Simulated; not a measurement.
# C2H6B2O: single points with varied inputs

How do the results and run time of C2H6B2O respond when the settings are drawn wide?

Computed with an electronic-structure code, Gaussian basis. Level: the settings change from run to run.

### Step 1. The geometry

The geometry comes from an earlier relaxation with PBE0-D4 in a triple-zeta def2 set; it is a stationary point, not always the lowest conformer.

SMILES `BBC(C)=O`, 11 atoms, charge 0, spin multiplicity 1.

Atoms are counted from 1 here; the program's logs count them from 0.

Bond lengths: B1–B2 1.634 Å, B1–H6 1.197 Å, B1–H7 1.201 Å, B2–C3 1.569 Å, B2–H8 1.201 Å, C3–C4 1.492 Å, C3–O5 1.218 Å, C4–H9 1.091 Å, C4–H10 1.094 Å, C4–H11 1.094 Å. Angles: B2–B1–H6 123.1°, B2–B1–H7 120.1°, H6–B1–H7 116.8°, B1–B2–C3 123.8°, B1–B2–H8 121.6°, C3–B2–H8 114.4°, B2–C3–C4 128.7°, B2–C3–O5 107.8°, C4–C3–O5 123.5°, C3–C4–H9 110.7°, C3–C4–H10 109.6°, C3–C4–H11 109.4°, H9–C4–H10 110.2°, H9–C4–H11 110.1°, H10–C4–H11 106.8°.

### Step 2. r2SCANh/6-31G*

This run has coordinates scaled by 1.05.

File in.yaml:

```yaml
crystal:
  periodic: [false, false, false]
  atoms:
    - {symbol: B, position_ang: [-0.337232, 2.188216, -0.287162]}
    - {symbol: B, position_ang: [0.587871, 0.891631, 0.349855]}
    - {symbol: C, position_ang: [-0.015762, -0.616820, 0.621004]}
    - {symbol: C, position_ang: [-0.022023, -1.855736, -0.337101]}
    - {symbol: O, position_ang: [-0.504611, -0.635855, 1.802538]}
    - {symbol: H, position_ang: [-1.165656, 2.840891, 0.396380]}
    - {symbol: H, position_ang: [-0.202655, 2.529326, -1.493477]}
    - {symbol: H, position_ang: [1.773855, 1.057049, 0.744217]}
    - {symbol: H, position_ang: [-0.496902, -2.762142, 0.177085]}
    - {symbol: H, position_ang: [1.053861, -2.100696, -0.657311]}
    - {symbol: H, position_ang: [-0.601971, -1.595818, -1.294500]}
basis:
  gaussian: {orbitals: "6-31G*"}
hamiltonian: {xc: {name: r2SCANh}}
```

Started as:

```console
$ dft run in.yaml --threads 2 --pin off --events-out ev --progress --plain --max-ram 4352MiB
```

The log of the run:

```text
Functional definition: r2SCANh
  name "r2SCANh"
  cite "Bursch, Neugebauer, Ehlert & Grimme, J. Chem. Phys. 156, 134105 (2022) doi:10.1063/5.0086040"
  cite "Furness, Kaplan, Ning, Perdew & Sun, J. Phys. Chem. Lett. 11, 8208 (2020) doi:10.1021/acs.jpclett.0c02405"
  cite "Furness, Kaplan, Ning, Perdew & Sun, J. Phys. Chem. Lett. 11, 9248 (2020) doi:10.1021/acs.jpclett.0c03077"
  parent r2scan
  parameter a = 0.1
  parameter k0 = 0.174
  parameter k1 = 0.065
  parameter a1 = 4.9479
  exchange = (1 - a)*r2scan_x(k0 = k0, k1 = k1, a1 = a1) + a*exact_x
  correlation = r2scan_c
1015 factors; their error is unknown
mean field evaluation 1: about -5561.0530 eV, gradient 4.6e1 eV
mean field evaluation 2: about -5525.6800 eV, gradient 1.3e2 eV
mean field evaluation 4: about -5565.3008 eV, gradient 5.8e0 eV
mean field evaluation 8: about -5565.3869 eV, gradient 2.8e-1 eV
mean field evaluation 16: about -5565.3094 eV, gradient 1.2e-4 eV
mean field -5565.30940175 eV, -204.5213482120 hartree, gradient 5.3e-5 eV, S^2 0.000000; 0 other end points of the search recorded, 0 dependent functions left out
reference -5565.30940845 eV, -204.5213484583 hartree; 18, 18 occupied and 69, 69 virtual orbitals, 1015 factors
Total energy: -5565.30940845 eV, -204.5213484583 hartree
```

Wall time 2.5 s (2 threads of Arm Neoverse V1, shared host).

### Step 3. revPBE/def2-TZVP

This run has density fitting with cc-pVTZ-jkfit, D3(BJ) dispersion.

File in.yaml:

```yaml
crystal:
  periodic: [false, false, false]
  atoms:
    - {symbol: B, position_ang: [-0.321173, 2.084015, -0.273488]}
    - {symbol: B, position_ang: [0.559877, 0.849172, 0.333195]}
    - {symbol: C, position_ang: [-0.015011, -0.587447, 0.591432]}
    - {symbol: C, position_ang: [-0.020975, -1.767368, -0.321049]}
    - {symbol: O, position_ang: [-0.480582, -0.605576, 1.716702]}
    - {symbol: H, position_ang: [-1.110149, 2.705610, 0.377505]}
    - {symbol: H, position_ang: [-0.193005, 2.408882, -1.422359]}
    - {symbol: H, position_ang: [1.689386, 1.006713, 0.708778]}
    - {symbol: H, position_ang: [-0.473240, -2.630612, 0.168652]}
    - {symbol: H, position_ang: [1.003677, -2.000663, -0.626011]}
    - {symbol: H, position_ang: [-0.573306, -1.519826, -1.232857]}
basis:
  gaussian: {orbitals: def2-TZVP, fitting: {mean_field: cc-pVTZ-jkfit}}
hamiltonian: {xc: {name: revPBE}, dispersion: d3bj}
```

The command is unchanged.

The log of the run:

```text
Functional definition: revPBE
  name "revPBE"
  cite "Zhang & Yang, Phys. Rev. Lett. 80, 890 (1998) doi:10.1103/PhysRevLett.80.890"
  cite "Perdew, Burke & Ernzerhof, Phys. Rev. Lett. 77, 3865 (1996) doi:10.1103/PhysRevLett.77.3865"
  parameter kappa = 1.245
  parameter beta = 0.06672455060314922
  exchange = pbe_x(kappa = kappa, mu = beta*pi^2/3)
  correlation = pbe_c(beta = beta)
575 factors; integrals over basis functions are off by at most 7.0e-1 eV
mean field evaluation 1: about -5560.9460 eV, gradient 6.3e1 eV
mean field evaluation 2: about -5531.8119 eV, gradient 1.2e2 eV
mean field evaluation 4: about -5569.8760 eV, gradient 8.7e0 eV
mean field evaluation 8: about -5570.1593 eV, gradient 1.2e-1 eV
mean field evaluation 16: about -5570.1580 eV, gradient 5.7e-5 eV
mean field -5570.15797140 eV, -204.6995298602 hartree, gradient 5.7e-5 eV, S^2 0.000000; 0 other end points of the search recorded, 0 dependent functions left out
reference -5570.15803244 eV, -204.6995321034 hartree; 18, 18 occupied and 173, 173 virtual orbitals, 575 factors
Total energy: -5570.64318651 eV, -204.7173611867 hartree
```

It took 2.2 s on 2 threads of Arm Neoverse V1, shared host.

### Step 4. r2SCANh/def2-mTZVPP

Options: coordinates scaled by 0.96, D3(BJ) with three-body dispersion.

File in.yaml:

```yaml
crystal:
  periodic: [false, false, false]
  atoms:
    - {symbol: B, position_ang: [-0.308327, 2.000654, -0.262548]}
    - {symbol: B, position_ang: [0.537482, 0.815205, 0.319867]}
    - {symbol: C, position_ang: [-0.014411, -0.563949, 0.567775]}
    - {symbol: C, position_ang: [-0.020136, -1.696673, -0.308207]}
    - {symbol: O, position_ang: [-0.461358, -0.581353, 1.648034]}
    - {symbol: H, position_ang: [-1.065743, 2.597386, 0.362405]}
    - {symbol: H, position_ang: [-0.185285, 2.312527, -1.365465]}
    - {symbol: H, position_ang: [1.621810, 0.966445, 0.680427]}
    - {symbol: H, position_ang: [-0.454311, -2.525387, 0.161906]}
    - {symbol: H, position_ang: [0.963530, -1.920637, -0.600970]}
    - {symbol: H, position_ang: [-0.550374, -1.459033, -1.183543]}
basis:
  gaussian: {orbitals: def2-mTZVPP}
hamiltonian: {xc: {name: r2SCANh}, dispersion: d3bjatm}
output: {forces: true}
```

Same command.

The log of the run, shortened:

```text
Functional definition: r2SCANh
  name "r2SCANh"
  cite "Bursch, Neugebauer, Ehlert & Grimme, J. Chem. Phys. 156, 134105 (2022) doi:10.1063/5.0086040"
  cite "Furness, Kaplan, Ning, Perdew & Sun, J. Phys. Chem. Lett. 11, 8208 (2020) doi:10.1021/acs.jpclett.0c02405"
  cite "Furness, Kaplan, Ning, Perdew & Sun, J. Phys. Chem. Lett. 11, 9248 (2020) doi:10.1021/acs.jpclett.0c03077"
  parent r2scan
[...]
1205 factors; integrals over basis functions are off by at most 1.4e-3 eV
[...]
mean field -5567.35988404 eV, -204.5967020463 hartree, gradient 2.1e-5 eV, S^2 0.000000; 0 other end points of the search recorded, 0 dependent functions left out
[...]
reference -5567.35989747 eV, -204.5967025399 hartree; 18, 18 occupied and 112, 112 virtual orbitals, 1205 factors
Total energy: -5567.41752081 eV, -204.5988201585 hartree
[...]
Atom 1 at     0.537482     0.815205     0.319867 Å, force     0.271357     0.528060    -0.140593 eV/Å
Atom 2 at    -0.014411    -0.563949     0.567775 Å, force     1.331202     0.000399    -3.237503 eV/Å
Atom 3 at    -0.020136    -1.696673    -0.308207 Å, force    -0.007381    -0.437264    -0.319451 eV/Å
Atom 4 at    -0.461358    -0.581353     1.648034 Å, force    -2.021852     0.073895     5.037699 eV/Å
Atom 5 at    -1.065743     2.597386     0.362405 Å, force    -0.846153     0.631598     0.638893 eV/Å
Atom 6 at    -0.185285     2.312527    -1.365465 Å, force     0.132708     0.355693    -1.151901 eV/Å
Atom 7 at     1.621810     0.966445     0.680427 Å, force     1.151254     0.145475     0.368230 eV/Å
Atom 8 at    -0.454311    -2.525387     0.161906 Å, force    -0.684173    -1.356105     0.705273 eV/Å
Atom 9 at     0.963530    -1.920637    -0.600970 Å, force     1.509706    -0.379764    -0.503398 eV/Å
Atom 10 at    -0.550374    -1.459033    -1.183543 Å, force    -0.796953     0.325940    -1.385961 eV/Å
Dipole moment:     0.163206    -0.188318    -0.469246 e Å
```

Wall time 5 s (2 threads of Arm Neoverse V1, shared host); peak memory 0.29 GiB.

Largest force 5.429 eV/Å, dipole 2.55 D.

### Step 5. BHLYP/aug-cc-pVDZ

This run has unrestricted orbitals, D3(BJ) dispersion, high accuracy.

File in.yaml:

```yaml
crystal:
  periodic: [false, false, false]
  atoms:
    - {symbol: B, position_ang: [-0.321173, 2.084015, -0.273488]}
    - {symbol: B, position_ang: [0.559877, 0.849172, 0.333195]}
    - {symbol: C, position_ang: [-0.015011, -0.587447, 0.591432]}
    - {symbol: C, position_ang: [-0.020975, -1.767368, -0.321049]}
    - {symbol: O, position_ang: [-0.480582, -0.605576, 1.716702]}
    - {symbol: H, position_ang: [-1.110149, 2.705610, 0.377505]}
    - {symbol: H, position_ang: [-0.193005, 2.408882, -1.422359]}
    - {symbol: H, position_ang: [1.689386, 1.006713, 0.708778]}
    - {symbol: H, position_ang: [-0.473240, -2.630612, 0.168652]}
    - {symbol: H, position_ang: [1.003677, -2.000663, -0.626011]}
    - {symbol: H, position_ang: [-0.573306, -1.519826, -1.232857]}
basis:
  gaussian: {orbitals: aug-cc-pVDZ}
magnetization: {spin_polarized: true, initial_magnetization: 0}
hamiltonian: {xc: {name: BHLYP}, dispersion: d3bj}
accuracy: high
output: {forces: true}
```

The command is unchanged.

The log of the run, shortened:

```text
Functional definition: BHLYP
  name "BHLYP"
  cite "Becke, J. Chem. Phys. 98, 1372 (1993) doi:10.1063/1.464304"
  cite "Becke, Phys. Rev. A 38, 3098 (1988) doi:10.1103/PhysRevA.38.3098"
  cite "Lee, Yang & Parr, Phys. Rev. B 37, 785 (1988) doi:10.1103/PhysRevB.37.785"
[...]
3298 factors; integrals over basis functions are off by at most 3.4e-9 eV
[...]
mean field -5567.16430383 eV, -204.5895146064 hartree, gradient 3.6e-8 eV, S^2 0.000000; 0 other end points of the search recorded, 0 dependent functions left out
[...]
reference -5567.16435109 eV, -204.5895163430 hartree; 18, 18 occupied and 151, 151 virtual orbitals, 3298 factors
Total energy: -5567.41765198 eV, -204.5988249792 hartree
Atom 0 at    -0.321173     2.084015    -0.273488 Å, force    -0.211518     0.286538    -0.160397 eV/Å
Atom 1 at     0.559877     0.849172     0.333195 Å, force     0.305450    -0.190214     0.084484 eV/Å
Atom 2 at    -0.015011    -0.587447     0.591432 Å, force    -0.075325     0.134175     0.245312 eV/Å
Atom 3 at    -0.020975    -1.767368    -0.321049 Å, force    -0.000559    -0.105270    -0.057561 eV/Å
Atom 4 at    -0.480582    -0.605576     1.716702 Å, force     0.005715    -0.155842    -0.164891 eV/Å
Atom 5 at    -1.110149     2.705610     0.377505 Å, force     0.058125    -0.025098    -0.007328 eV/Å
Atom 6 at    -0.193005     2.408882    -1.422359 Å, force    -0.009363    -0.028883     0.037306 eV/Å
Atom 7 at     1.689386     1.006713     0.708778 Å, force    -0.069428     0.014624    -0.036481 eV/Å
Atom 8 at    -0.473240    -2.630612     0.168652 Å, force     0.022186     0.052919    -0.016626 eV/Å
Atom 9 at     1.003677    -2.000663    -0.626011 Å, force    -0.036423     0.014489     0.028435 eV/Å
Atom 10 at    -0.573306    -1.519826    -1.232857 Å, force     0.011140     0.002561     0.047747 eV/Å
Dipole moment:     0.201971    -0.097074    -0.559735 e Å
```

Run time: 28 s. Hardware: 2 threads of Arm Neoverse V1, shared host; peak memory 1 GiB.

Largest force 0.391 eV/Å, dipole 2.90 D, ⟨S²⟩ 0.000.

(Continued in part 2 of 2.)
